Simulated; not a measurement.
CuSn (Sorosite), 4 atoms in the cell. It takes space group P6_3/mmc (No. 194, hexagonal). Conventional cell: a = 4.190 Å, b = 4.190 Å, c = 5.086 Å, α = 90.00°, β = 90.00°, γ = 120.00°. Sn (site symmetry -6m2) is surrounded by 6 Cu at 2.73 Å. Cu (site symmetry -3m) has 2 Cu at 2.54 Å and 6 Sn at 2.73 Å as nearest neighbours. 

```yaml
Program: an electronic-structure code
Task: projected density of states
Functional: LDA
Potentials_or_basis: built-in PAW
Cutoff: "420 eV (not typed: the program's choice for these potentials)"
k_mesh: 4 × 4 × 3
Occupations: fermi-dirac, width 0.05 eV
Spin: no spin polarisation
```

Potentials or basis: built-in PAW.

Run with:

```console
$ dft run input.yaml --threads 2 --pin off --max-ram 5632MiB --backend cpu --events-out ev --progress --plain --runs-dir out
```

Hardware: 2 threads of Arm Neoverse V2 (shared host).

Estimate the wall time of this run.

Run time: 2.6 s on 2 threads of Arm Neoverse V2, on a shared host, peak memory 0.34 GiB. Counts: scf iterations 7, plane waves 1487, k points 8, bands 43.
